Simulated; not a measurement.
# Y4LuGe: from a guess to a relaxed structure, part 3 of 4

The task: take a trial cell of Y4LuGe to zero force and stress.

DFT PBE, scalar-relativistic, plane waves, PAW. The steps go on from the part before.

### 4 Relaxation on the finer mesh

The end of the coarse run is made exact in the group found at a tolerance of 0.06 Å and reduced to its primitive cell.

File input.yaml:

```yaml
crystal:
  lattice:
    - [4.7754353027, 0.0, 0.0]
    - [0.0, 4.7754353027, 0.0]
    - [0.0, 0.0, 8.7756454468]
  atoms:
    - { symbol: "Y", position: [0.5, 0.0, 0.7029447629] }
    - { symbol: "Y", position: [0.0, 0.5, 0.2970552371] }
    - { symbol: "Y", position: [0.5, 0.0, 0.2970552371] }
    - { symbol: "Y", position: [0.0, 0.5, 0.7029447629] }
    - { symbol: Lu, position: [0.0, 0.0, 0.0] }
    - { symbol: Ge, position: [0.5, 0.5, 0.5] }
basis:
  ecutwfc: 420
kpoints:
  mp_grid: { grid: [8, 8, 4] }
hamiltonian:
  xc: pbe
scf:
  occupations: { method: gaussian, width: 0.1 }
output:
  forces: true
  stress: true
  eigenvalues: true
  write_density: true
  write_potential: true
  elf: true
  volumetric_format: npy
relax:
  adjacent_minimum: "off"
  f_tol: 0.01
  max_steps: 80
  cell: { stress_tol: 0.05 }
```

Run with:

```console
> dft run input.yaml --threads 1 --pin off --max-ram 2560MiB --backend cpu --events-out ev --progress --plain --runs-dir out
```

What it wrote:

```text
Warning: RAYON_NUM_THREADS=1 ignored (pool sized by the plan → 1); use --threads N
[... 10 set-up lines as earlier in the session ...]
Crystal: 6 atoms, lattice volume = 200.127 Å³
Basis set: ecut = 420 eV, 3909 PW (Γ), exchange–correlation on 64×64×120 points (8 copies of the dense FFT grid, shifted against one another)
Bands: 50, of which v1, the nominal top of the filled ones, is band 42 counted from 1 (41 counted from 0)
[... 1 set-up line as earlier in the session ...]
Space group: P4/mmm (ITA 123), of the structure as read, at distance tolerance 5.8e-5 Å
k-points: 45 of 256
[... 10 set-up lines as earlier in the session ...]
SCF iter   1: F=—  HF=-34421.238524 eV  |F-HF|=—  |Δ(HF+E_count)|=         —  Δρ=4.05e-3  dr2=8.06e-2  ethr=1.77e-3  ⟨swp⟩=10.6  Hψ=9957  notcnv=0
preconditioner: auto → Kerker (q_TF=auto, 2.356 Å⁻¹)  [metal: Δε(μ)=0.012 eV  Ē_g=4.653 eV  σ=0.100 eV  W_gap=0.07  n_scr=46 (ndim 8)  ℏωp=15.1 eV  f_vac=0.002  D(μ)=11.84/eV (n_scr^D=132)]
SCF iter   2: F=—  HF=-34421.234664 eV  |F-HF|=—  |Δ(HF+E_count)|=   3.86e-3  Δρ=2.55e-3  dr2=3.66e-2  ethr=9.71e-5  ⟨swp⟩=2.2  Hψ=4487  notcnv=0  defer=5
SCF iter   3: F=—  HF=-34421.237528 eV  |F-HF|=—  |Δ(HF+E_count)|=   2.86e-3  Δρ=2.00e-3  dr2=1.28e-2  ethr=4.41e-5  ⟨swp⟩=2.0  Hψ=3986  notcnv=0  defer=8
SCF iter   4: F=—  HF=-34421.229809 eV  |F-HF|=—  |Δ(HF+E_count)|=   7.72e-3  Δρ=6.58e-4  dr2=2.95e-3  ethr=1.54e-5  ⟨swp⟩=2.3  Hψ=4641  notcnv=0  defer=7
SCF iter   5: F=—  HF=-34421.229246 eV  |F-HF|=—  |Δ(HF+E_count)|=   5.63e-4  Δρ=3.51e-4  dr2=5.72e-4  ethr=3.56e-6  ⟨swp⟩=2.0  Hψ=3653  notcnv=0  defer=7
SCF iter   6: F=—  HF=-34421.229186 eV  |F-HF|=—  |Δ(HF+E_count)|=   6.02e-5  Δρ=1.20e-4  dr2=6.49e-5  ethr=6.90e-7  ⟨swp⟩=2.0  Hψ=3662  notcnv=0  defer=7
SCF iter   7: F=—  HF=-34421.229260 eV  |F-HF|=—  |Δ(HF+E_count)|=   7.43e-5  Δρ=4.43e-5  dr2=6.87e-6  ethr=7.82e-8  ⟨swp⟩=2.0  Hψ=3140  notcnv=0  defer=7
SCF iter   8: F=—  HF=-34421.229261 eV  |F-HF|=—  |Δ(HF+E_count)|=   8.07e-7  Δρ=1.75e-5  dr2=9.99e-7  ethr=8.28e-9  ⟨swp⟩=2.0  Hψ=4011  notcnv=0  defer=7
SCF iter   9: F=—  HF=-34421.229261 eV  |F-HF|=—  |Δ(HF+E_count)|=   9.75e-8  Δρ=1.14e-5  dr2=2.99e-7  ethr=1.20e-9  ⟨swp⟩=2.2  Hψ=3890  notcnv=0  defer=7
SCF iter  10: F=-34421.229261 eV  HF=-34421.229261 eV  |F-HF|=2.41e-8  |Δ(HF+E_count)|=   2.20e-7  Δρ=3.50e-6  dr2=5.85e-8  ethr=1.20e-10  ⟨swp⟩=18.9  Hψ=24224  notcnv=0
SCF 1 converged in 10 iterations: F = -34421.229261 eV  dr2 = 5.85e-8
  Residual-converged pass: ⟨swp⟩=1.0  Hψ=2430  notcnv=0  max |occ|·‖R‖ = 7.0e-9 eV (tolerance 1.0e-8 eV)  dr2=5.85e-8  dr2_onsite=2.24e-8  max |Δocc| = 9.7e-12
relax step   1: F+E_penalty+E_count = -34421.22926064 eV  Δ(F+E_penalty+E_count) = +0.000e0 eV  max|allowed force component| = 1.772e-2 eV/Å  Δτ_max = 0.0000 Å  P = +0.160 GPa  Ω = 200.127 Å³  (10 SCF iters, dr2 threshold 1.00e-7 eV, accepted)
Crystal: 6 atoms, lattice volume = 200.882 Å³
Basis set: ecut = 420 eV, 3877 PW (Γ), exchange–correlation on 64×64×120 points (8 copies of the dense FFT grid, shifted against one another)
[... 2 set-up lines as earlier in the session ...]
iter 1 solved again at ethr=5.15e-6 eV; its pass at ethr=3.10e-3 eV (dr2=4.27e-3 eV) is discarded
SCF iter   1: F=—  HF=-34421.232588 eV  |F-HF|=—  |Δ(HF+E_count)|=         —  Δρ=5.47e-4  dr2=4.15e-3  ethr=5.15e-6  ⟨swp⟩=2.5  Hψ=13260  notcnv=0
preconditioner: auto → Kerker (q_TF=auto, 2.355 Å⁻¹)  [metal: Δε(μ)=0.008 eV  Ē_g=4.613 eV  σ=0.100 eV  W_gap=0.05  n_scr=46 (ndim 8)  ℏωp=15.1 eV  f_vac=0.000  D(μ)=12.05/eV (n_scr^D=132)]
SCF iter   2: F=—  HF=-34421.232255 eV  |F-HF|=—  |Δ(HF+E_count)|=   3.34e-4  Δρ=3.64e-4  dr2=1.88e-3  ethr=5.00e-6  ⟨swp⟩=1.0  Hψ=2250  notcnv=0
SCF iter   3: F=—  HF=-34421.232094 eV  |F-HF|=—  |Δ(HF+E_count)|=   1.60e-4  Δρ=1.70e-4  dr2=1.24e-4  ethr=2.26e-6  ⟨swp⟩=2.0  Hψ=2999  notcnv=0
SCF iter   4: F=—  HF=-34421.232064 eV  |F-HF|=—  |Δ(HF+E_count)|=   3.07e-5  Δρ=1.08e-4  dr2=6.32e-5  ethr=1.50e-7  ⟨swp⟩=3.0  Hψ=4641  notcnv=0
SCF iter   5: F=—  HF=-34421.232060 eV  |F-HF|=—  |Δ(HF+E_count)|=   3.77e-6  Δρ=4.74e-5  dr2=4.02e-5  ethr=7.61e-8  ⟨swp⟩=2.1  Hψ=3760  notcnv=0
SCF iter   6: F=—  HF=-34421.232055 eV  |F-HF|=—  |Δ(HF+E_count)|=   4.53e-6  Δρ=2.25e-5  dr2=7.63e-6  ethr=4.84e-8  ⟨swp⟩=1.6  Hψ=2346  notcnv=0
SCF iter   7: F=-34421.232054 eV  HF=-34421.232055 eV  |F-HF|=6.66e-7  |Δ(HF+E_count)|=   9.07e-7  Δρ=1.16e-5  dr2=5.21e-7  ethr=7.23e-10  ⟨swp⟩=13.8  Hψ=26609  notcnv=0
SCF 2 converged in 7 iterations: F = -34421.232054 eV  dr2 = 5.21e-7
  Residual-converged pass: ⟨swp⟩=1.1  Hψ=2434  notcnv=0  max |occ|·‖R‖ = 7.1e-9 eV (tolerance 1.0e-8 eV)  dr2=5.21e-7  dr2_onsite=4.48e-7  max |Δocc| = 1.0e-11
relax step   2: F+E_penalty+E_count = -34421.23205387 eV  Δ(F+E_penalty+E_count) = -2.793e-3 eV  max|allowed force component| = 2.565e-2 eV/Å  Δτ_max = 0.0035 Å  P = -0.023 GPa  Ω = 200.882 Å³  energy of the carried Pulay correction = -5.498e-5 eV  (7 SCF iters, dr2 threshold 6.00e-7 eV, accepted)
Crystal: 6 atoms, lattice volume = 201.976 Å³
Basis set: ecut = 420 eV, 3925 PW (Γ), exchange–correlation on 64×64×120 points (8 copies of the dense FFT grid, shifted against one another)
iter 1 solved again at ethr=4.64e-5 eV; its pass at ethr=3.10e-3 eV (dr2=3.85e-2 eV) is discarded
SCF iter   1: F=—  HF=-34421.235869 eV  |F-HF|=—  |Δ(HF+E_count)|=         —  Δρ=1.31e-3  dr2=3.82e-2  ethr=4.64e-5  ⟨swp⟩=2.1  Hψ=13054  notcnv=0
preconditioner: auto → Kerker (q_TF=auto, 2.352 Å⁻¹)  [metal: Δε(μ)=0.004 eV  Ē_g=4.634 eV  σ=0.100 eV  W_gap=0.03  n_scr=46 (ndim 8)  ℏωp=15.0 eV  f_vac=0.001  D(μ)=12.59/eV (n_scr^D=132)]
SCF iter   2: F=—  HF=-34421.233251 eV  |F-HF|=—  |Δ(HF+E_count)|=   2.62e-3  Δρ=6.13e-4  dr2=8.37e-3  ethr=4.60e-5  ⟨swp⟩=1.3  Hψ=2268  notcnv=0
SCF iter   3: F=—  HF=-34421.232876 eV  |F-HF|=—  |Δ(HF+E_count)|=   3.75e-4  Δρ=2.39e-4  dr2=2.80e-4  ethr=1.01e-5  ⟨swp⟩=2.0  Hψ=2734  notcnv=0
SCF iter   4: F=—  HF=-34421.232983 eV  |F-HF|=—  |Δ(HF+E_count)|=   1.08e-4  Δρ=2.35e-4  dr2=9.56e-5  ethr=3.37e-7  ⟨swp⟩=3.0  Hψ=5093  notcnv=0
SCF iter   5: F=—  HF=-34421.232855 eV  |F-HF|=—  |Δ(HF+E_count)|=   1.28e-4  Δρ=9.20e-5  dr2=1.25e-4  ethr=1.15e-7  ⟨swp⟩=3.0  Hψ=5150  notcnv=0
SCF iter   6: F=—  HF=-34421.232844 eV  |F-HF|=—  |Δ(HF+E_count)|=   1.13e-5  Δρ=2.65e-5  dr2=4.17e-6  ethr=1.15e-7  ⟨swp⟩=2.0  Hψ=2985  notcnv=0
SCF iter   7: F=—  HF=-34421.232918 eV  |F-HF|=—  |Δ(HF+E_count)|=   7.40e-5  Δρ=1.12e-5  dr2=2.82e-7  ethr=5.03e-9  ⟨swp⟩=2.1  Hψ=4150  notcnv=0
SCF iter   8: F=—  HF=-34421.232918 eV  |F-HF|=—  |Δ(HF+E_count)|=   2.99e-8  Δρ=5.37e-6  dr2=9.09e-8  ethr=4.95e-11  ⟨swp⟩=15.5  Hψ=23765  notcnv=0
SCF iter   9: F=-34421.232918 eV  HF=-34421.232918 eV  |F-HF|=3.41e-8  |Δ(HF+E_count)|=   2.55e-9  Δρ=2.72e-6  dr2=3.45e-8  ethr=4.95e-11  ⟨swp⟩=10.7  Hψ=18538  notcnv=0
SCF 3 converged in 9 iterations: F = -34421.232918 eV  dr2 = 3.45e-8
relax step   3: F+E_penalty+E_count = -34421.23291800 eV  Δ(F+E_penalty+E_count) = -8.641e-4 eV  max|allowed force component| = 8.043e-3 eV/Å  Δτ_max = 0.0152 Å  P = -0.144 GPa  Ω = 201.976 Å³  energy of the carried Pulay correction = -1.342e-4 eV  (9 SCF iters, dr2 threshold 4.11e-8 eV, accepted)
Crystal: 6 atoms, lattice volume = 201.133 Å³
Basis set: ecut = 420 eV, 3893 PW (Γ), exchange–correlation on 64×64×120 points (8 copies of the dense FFT grid, shifted against one another)
iter 1 solved again at ethr=2.11e-6 eV; its pass at ethr=3.10e-3 eV (dr2=1.75e-3 eV) is discarded
SCF iter   1: F=—  HF=-34421.233638 eV  |F-HF|=—  |Δ(HF+E_count)|=         —  Δρ=3.32e-4  dr2=1.80e-3  ethr=2.11e-6  ⟨swp⟩=2.4  Hψ=11130  notcnv=0
preconditioner: auto → Kerker (q_TF=auto, 2.354 Å⁻¹)  [metal: Δε(μ)=0.005 eV  Ē_g=4.637 eV  σ=0.100 eV  W_gap=0.03  n_scr=46 (ndim 8)  ℏωp=15.0 eV  f_vac=0.001  D(μ)=12.42/eV (n_scr^D=132)]
SCF iter   2: F=—  HF=-34421.233493 eV  |F-HF|=—  |Δ(HF+E_count)|=   1.45e-4  Δρ=1.96e-4  dr2=4.95e-4  ethr=2.11e-6  ⟨swp⟩=1.4  Hψ=2409  notcnv=0
SCF iter   3: F=—  HF=-34421.233468 eV  |F-HF|=—  |Δ(HF+E_count)|=   2.53e-5  Δρ=1.56e-4  dr2=9.98e-5  ethr=5.97e-7  ⟨swp⟩=2.0  Hψ=4130  notcnv=0
SCF iter   4: F=—  HF=-34421.233399 eV  |F-HF|=—  |Δ(HF+E_count)|=   6.94e-5  Δρ=4.91e-5  dr2=1.49e-5  ethr=1.20e-7  ⟨swp⟩=3.0  Hψ=4365  notcnv=0
SCF iter   5: F=—  HF=-34421.233459 eV  |F-HF|=—  |Δ(HF+E_count)|=   6.03e-5  Δρ=2.26e-5  dr2=2.81e-6  ethr=1.80e-8  ⟨swp⟩=2.1  Hψ=4117  notcnv=0
SCF iter   6: F=—  HF=-34421.233458 eV  |F-HF|=—  |Δ(HF+E_count)|=   6.44e-7  Δρ=1.19e-5  dr2=6.52e-7  ethr=3.39e-9  ⟨swp⟩=2.1  Hψ=3802  notcnv=0
SCF iter   7: F=—  HF=-34421.233458 eV  |F-HF|=—  |Δ(HF+E_count)|=   9.40e-8  Δρ=8.07e-6  dr2=1.21e-7  ethr=7.86e-10  ⟨swp⟩=3.0  Hψ=4746  notcnv=0
SCF iter   8: F=-34421.233458 eV  HF=-34421.233458 eV  |F-HF|=1.80e-8  |Δ(HF+E_count)|=   8.66e-8  Δρ=2.12e-6  dr2=1.67e-8  ethr=8.50e-11  ⟨swp⟩=13.7  Hψ=23358  notcnv=0
SCF 4 converged in 8 iterations: F = -34421.233458 eV  dr2 = 1.67e-8
  Residual-converged pass: ⟨swp⟩=1.0  Hψ=2430  notcnv=0  max |occ|·‖R‖ = 7.0e-9 eV (tolerance 1.0e-8 eV)  dr2=1.67e-8  dr2_onsite=1.21e-8  max |Δocc| = 6.8e-12
relax step   4: F+E_penalty+E_count = -34421.23345796 eV  Δ(F+E_penalty+E_count) = -5.400e-4 eV  max|allowed force component| = 2.597e-3 eV/Å  Δτ_max = 0.0036 Å  P = -0.005 GPa  Ω = 201.133 Å³  energy of the carried Pulay correction = -7.317e-5 eV  (8 SCF iters, dr2 threshold 7.05e-8 eV, accepted)
Initial wavefunctions: pseudopotential atomic-orbital guess (no wavefunctions were taken with the density)
iter 1 solved again at ethr=2.98e-7 eV; its pass at ethr=3.10e-3 eV (dr2=2.48e-4 eV) is discarded
SCF iter   1: F=—  HF=-34421.232586 eV  |F-HF|=—  |Δ(HF+E_count)|=         —  Δρ=2.23e-4  dr2=2.19e-6  ethr=2.98e-7  ⟨swp⟩=4.2  Hψ=18382  notcnv=0
preconditioner: auto → Kerker (q_TF=auto, 2.354 Å⁻¹)  [metal: Δε(μ)=0.006 eV  Ē_g=4.636 eV  σ=0.100 eV  W_gap=0.04  n_scr=46 (ndim 8)  ℏωp=15.0 eV  f_vac=0.001  D(μ)=12.40/eV (n_scr^D=132)]
SCF iter   2: F=—  HF=-34421.233315 eV  |F-HF|=—  |Δ(HF+E_count)|=   7.30e-4  Δρ=1.13e-4  dr2=5.50e-7  ethr=2.64e-9  ⟨swp⟩=2.4  Hψ=3730  notcnv=0
SCF iter   3: F=—  HF=-34421.233536 eV  |F-HF|=—  |Δ(HF+E_count)|=   2.21e-4  Δρ=1.48e-5  dr2=1.88e-7  ethr=6.63e-10  ⟨swp⟩=2.7  Hψ=4312  notcnv=0
SCF iter   4: F=—  HF=-34421.233537 eV  |F-HF|=—  |Δ(HF+E_count)|=   1.71e-6  Δρ=2.89e-6  dr2=7.29e-9  ethr=2.26e-10  ⟨swp⟩=3.0  Hψ=5375  notcnv=0
SCF iter   5: F=—  HF=-34421.233538 eV  |F-HF|=—  |Δ(HF+E_count)|=   1.17e-7  Δρ=7.58e-7  dr2=3.70e-9  ethr=8.78e-12  ⟨swp⟩=2.1  Hψ=4067  notcnv=0
SCF iter   6: F=—  HF=-34421.233538 eV  |F-HF|=—  |Δ(HF+E_count)|=  5.31e-10  Δρ=4.09e-7  dr2=1.33e-9  ethr=4.46e-12  ⟨swp⟩=2.0  Hψ=3533  notcnv=0
SCF iter   7: F=—  HF=-34421.233538 eV  |F-HF|=—  |Δ(HF+E_count)|=  3.27e-10  Δρ=1.96e-7  dr2=4.33e-11  ethr=1.00e-12  ⟨swp⟩=9.0  Hψ=18407  notcnv=0
SCF iter   8: F=-34421.233538 eV  HF=-34421.233538 eV  |F-HF|=7.28e-12  |Δ(HF+E_count)|=  1.46e-11  Δρ=9.14e-8  dr2=1.49e-11  ethr=1.00e-12  ⟨swp⟩=6.9  Hψ=12288  notcnv=0
SCF 5 converged in 8 iterations: F = -34421.233538 eV  dr2 = 1.49e-11
relax step   5: F+E_penalty+E_count = -34421.23353755 eV  Δ(F+E_penalty+E_count) = -7.959e-5 eV  max|allowed force component| = 2.633e-3 eV/Å  Δτ_max = 0.0000 Å  P = -0.005 GPa  Ω = 201.133 Å³  stress off target by 1.56e-2 GPa  SCF on the basis re-selected at this cell (its energy is not comparable with the rows above)  (8 SCF iters)
basis re-selected at this cell: Δ(F+E_penalty+E_count) = -7.959e-5 eV, ΔP = +0.000 GPa vs the last step (what re-selecting the basis moved, of the pressure what is left beyond the Pulay correction that the steps carried, after the strain that the cell walked since its last selection, with what the two solves' SCF thresholds leave and, on support functions, any second-order correction that the steps lacked; it is no measure of the basis error at this ecutwfc). This SCF's stress stands 1.56e-2 GPa from its target on what of the cell is left free (relax.cell.stress_tol is 5.00e-2 GPa) and its largest allowed force component is 2.63e-3 eV/Å (relax.f_tol is 1.00e-2 eV/Å): within both
SCF converged after 8 iterations
Free energy (F): -34421.233538 eV
Harris-Foulkes:  -34421.233538 eV  (|F-HF|=7.28e-12)
Internal energy: -34421.171542 eV  (E = F + TS)
E sigma→0 (E₀):  -34421.202540 eV
Entropy (-TS):   -0.061995 eV (-10.333 meV/atom)
Fermi energy:    8.790659 eV
--- Per-component energies (eV) ---
  E_band       = -800.748521
  E_kinetic    = 1745.418932
  E_local      = -13567.758288  (includes V_loc(G=0)·N_el)
  E_nonlocal   = 1196.911229
  E_hartree    = 5556.503457
  E_xc         = -983.619208
  E_vxc        = -1114.618488  (∫ρ·V_xc dr)
  E_paw        = -20695.840610  (= ΣΔE_a)
  E_vpaw       = -173.709379  (= ΣTr[D̂ρ^β])
  E_aug_tail   = 0.000333  (compensation charges beyond the density's cutoff)
  E_ewald      = -7672.787385
  E_smearing   = -0.061995  (= −TS)
  E_closure    = 0.000000  (closes the sum)
  Σ components = -34421.233538   (vs F -34421.233538, Δ=0.00e0)
--- Forces (eV/Å), atoms counted from 1 ---
  atom   1  Y      0.00000000     0.00000000    -0.00263299
  atom   2  Y      0.00000000     0.00000000     0.00263299
  atom   3  Y      0.00000000     0.00000000     0.00263299
  atom   4  Y      0.00000000     0.00000000    -0.00263299
  atom   5  Lu     0.00000000     0.00000000     0.00000000
  atom   6  Ge    -0.00000000    -0.00000000     0.00000000
  max |Σ_I F_I| component: 2.78e-17 eV/Å
--- Stress (GPa, compression-positive) ---
        0.000332       0.000000       0.000000
        0.000000       0.000332       0.000000
        0.000000       0.000000      -0.015618
  P = ⅓ Tr σ = -0.0050 GPa (-0.050 kbar)
--- Band table (eV; the first three rows and the last of 45) ---
  k-point 0: bands = ["-48.1825", "-34.0952", "-34.0842", "-33.9999", "-33.9898", "-18.8583", "-18.8583", "-18.7533", "-14.9858", "-14.9858", "-14.9802", "-14.9368", "-14.9241", "-14.3015", "-14.3015", "-14.2477", "-14.2477", "-14.2258", "-14.0553", "-14.0542", "-13.9424", "-13.8281", "-13.8281", "-13.8049", "-13.8049", "0.2883", "3.0704", "3.0704", "3.0900", "3.0908", "3.1153", "3.1153", "3.1240", "5.0243", "5.0606", "6.8892", "6.8892", "7.1171", "7.1638", "8.0893", "8.3527", "8.5749", "8.7151", "9.0810", "9.0810", "10.2984", "10.5170", "10.5170", "10.8792", "11.0406"]
  k-point 1: bands = ["-48.1825", "-34.0952", "-34.0841", "-33.9999", "-33.9898", "-18.8583", "-18.8583", "-18.7533", "-14.9858", "-14.9858", "-14.9802", "-14.9368", "-14.9240", "-14.3020", "-14.3020", "-14.2471", "-14.2471", "-14.2222", "-14.0590", "-14.0534", "-13.9433", "-13.8283", "-13.8283", "-13.8047", "-13.8047", "0.2946", "3.0704", "3.0704", "3.0899", "3.0908", "3.1153", "3.1153", "3.1239", "4.6458", "5.5902", "6.8053", "6.8785", "6.8785", "7.3222", "8.0623", "8.3844", "8.6728", "8.7366", "9.2201", "9.2201", "10.0093", "10.1906", "10.1906", "10.4374", "11.2633"]
  k-point 2: bands = ["-48.1825", "-34.0952", "-34.0841", "-33.9999", "-33.9898", "-18.8583", "-18.8583", "-18.7534", "-14.9858", "-14.9858", "-14.9802", "-14.9368", "-14.9240", "-14.3026", "-14.3026", "-14.2465", "-14.2465", "-14.2185", "-14.0628", "-14.0525", "-13.9442", "-13.8285", "-13.8285", "-13.8045", "-13.8045", "0.3009", "3.0704", "3.0704", "3.0898", "3.0908", "3.1153", "3.1153", "3.1239", "4.4999", "6.0628", "6.3893", "6.8680", "6.8680", "7.4360", "8.0175", "8.4288", "8.6180", "8.9966", "9.4912", "9.4912", "9.7860", "9.7864", "9.7864", "9.8961", "11.6982"]
  k-point 44: bands = ["-48.1824", "-34.0467", "-34.0467", "-34.0364", "-34.0364", "-18.8645", "-18.8645", "-18.7534", "-14.9715", "-14.9598", "-14.9598", "-14.9433", "-14.9263", "-14.4048", "-14.3734", "-14.3484", "-14.3420", "-14.1470", "-14.1470", "-13.9831", "-13.9831", "-13.7716", "-13.7711", "-13.7677", "-13.7610", "0.8123", "3.0697", "3.0697", "3.0891", "3.0931", "3.1139", "3.1139", "3.1275", "5.9172", "5.9172", "6.9218", "7.4263", "7.7588", "8.0026", "8.0026", "8.0173", "9.0431", "9.0431", "9.2196", "9.3444", "9.6027", "9.6027", "9.6541", "9.6541", "10.8815"]
--- Relaxed structure (4 steps of the walk, 4 accepted, 1 SCFs on fresh bases) ---
  F+E_penalty+E_count = -34421.23353755 eV   max|allowed force component| = 2.633e-3 eV/Å   (the final SCF, on the basis selected at the relaxed cell)
  cell:  # Å, volume = 201.1330 Å³
    - [4.751732997720317, 7.861796335859389e-35, 0.0]
    - [7.861796335859389e-35, 4.751732997720317, 0.0]
    - [0.0, 0.0, 8.907981719448033]
  atoms:
    - { symbol: Y, position: [0.5, -4.201034875855387e-37, 0.702015327802632] }
    - { symbol: Y, position: [6.3015523137830676e-37, 0.5, 0.2979846721973683] }
    - { symbol: Y, position: [0.5, -4.201034875855387e-37, 0.2979846721973683] }
    - { symbol: Y, position: [3.150776156891535e-36, 0.5, 0.702015327802632] }
    - { symbol: Lu, position: [-6.931707545161382e-36, 2.415595053616845e-36, 0.0] }
    - { symbol: Ge, position: [0.5, 0.5, 0.5] }
```

It took 99 s on 1 thread of AMD EPYC 9R14 (Zen 4), shared host; peak memory 0.74 GiB.

Relaxation path:

```csv
step,E - E(step 1) (eV/cell),largest force component (eV/Å),pressure (GPa),volume (Å³)
1,0.0000,0.0177,0.16,200.13
2,-0.0028,0.0256,-0.02,200.88
3,-0.0037,0.0080,-0.14,201.98
4,-0.0042,0.0026,-0.01,201.13
5,-0.0043,0.0026,0.00,201.13
```

Step 1 is the start. Step 5 repeats the geometry before it on a plane-wave basis chosen anew for that cell, so its energy need not be comparable with the rows above.

|  | before | after | change |
| --- | --- | --- | --- |
| a (Å) | 4.775 | 4.752 | -0.5 % |
| b (Å) | 4.775 | 4.752 | -0.5 % |
| c (Å) | 8.776 | 8.908 | +1.5 % |
| volume (Å³/atom) | 33.35 | 33.52 | +0.5 % |
| shortest distance (Å) | 2.979 | 2.980 | +0.1 % |
| space group (0.01 Å) | P4/mmm | P4/mmm | same |

The run keeps the 16 symmetry operations of the start, so it could not have lowered the symmetry.

Density in a lattice plane of the grid's cell (edges 4.75 and 8.91 Å, at 0.000 of the third edge), which holds Y and Lu.

Ten even steps from ' ' (0.04 e/Å³) to '@' (47.53 e/Å³):
```
--..                  ..
                        
                        
                        
                        
                        
                        
                        
                        
                        
                        
                        
                        
                        
                        
                        
                        
                        
--..                  ..
@@--                  --
```
Columns run along the first of these edges and rows up along the second, over one cell in 12 and 20 even steps from the bottom left corner. Atoms in the plane (fractional): Y at (0.50, 0.70), Y at (0.50, 0.30), Lu at (1.00, 0.00).

ELF in the same plane.

Ten even steps from ' ' (0.07) to '@' (0.87):
```
@@@@++  ::++**++::  ++@@
++--  ..----------..  --
....::::          ::::..
####**....**%%**....**##
@@%%==..##@@%%@@##..==%%
%%##::..@@%%==%%@@..::##
**++..  ##@@@@@@##  ..++
==--..    ++##++    ..--
--::::              ::::
--::::....      ....::::
--::::              ::::
==--..    ++##++    ..--
**++..  ##@@@@@@##  ..++
%%##::..@@%%==%%@@..::##
@@%%==..##@@%%@@##..==%%
####**....**%%**....**##
....::::          ::::..
++--  ..----------..  --
@@@@++  ::++**++::  ++@@
@@@@##  ..++**++..  ##@@
```
Columns run along the first of these edges and rows up along the second, over one cell in 12 and 20 even steps from the bottom left corner. Atoms in the plane (fractional): Y at (0.50, 0.70), Y at (0.50, 0.30), Lu at (1.00, 0.00).

Both are smooth fields of the valence electrons: close to the nuclei they are not physical.

Maxima of ELF outside the ion cores: 0.81 between the atoms, 2.2 Å from Lu; 0.67 beside Ge, off the lines to its neighbours, 1.3 Å from Ge.

(Part 3 of 4 ends here.)
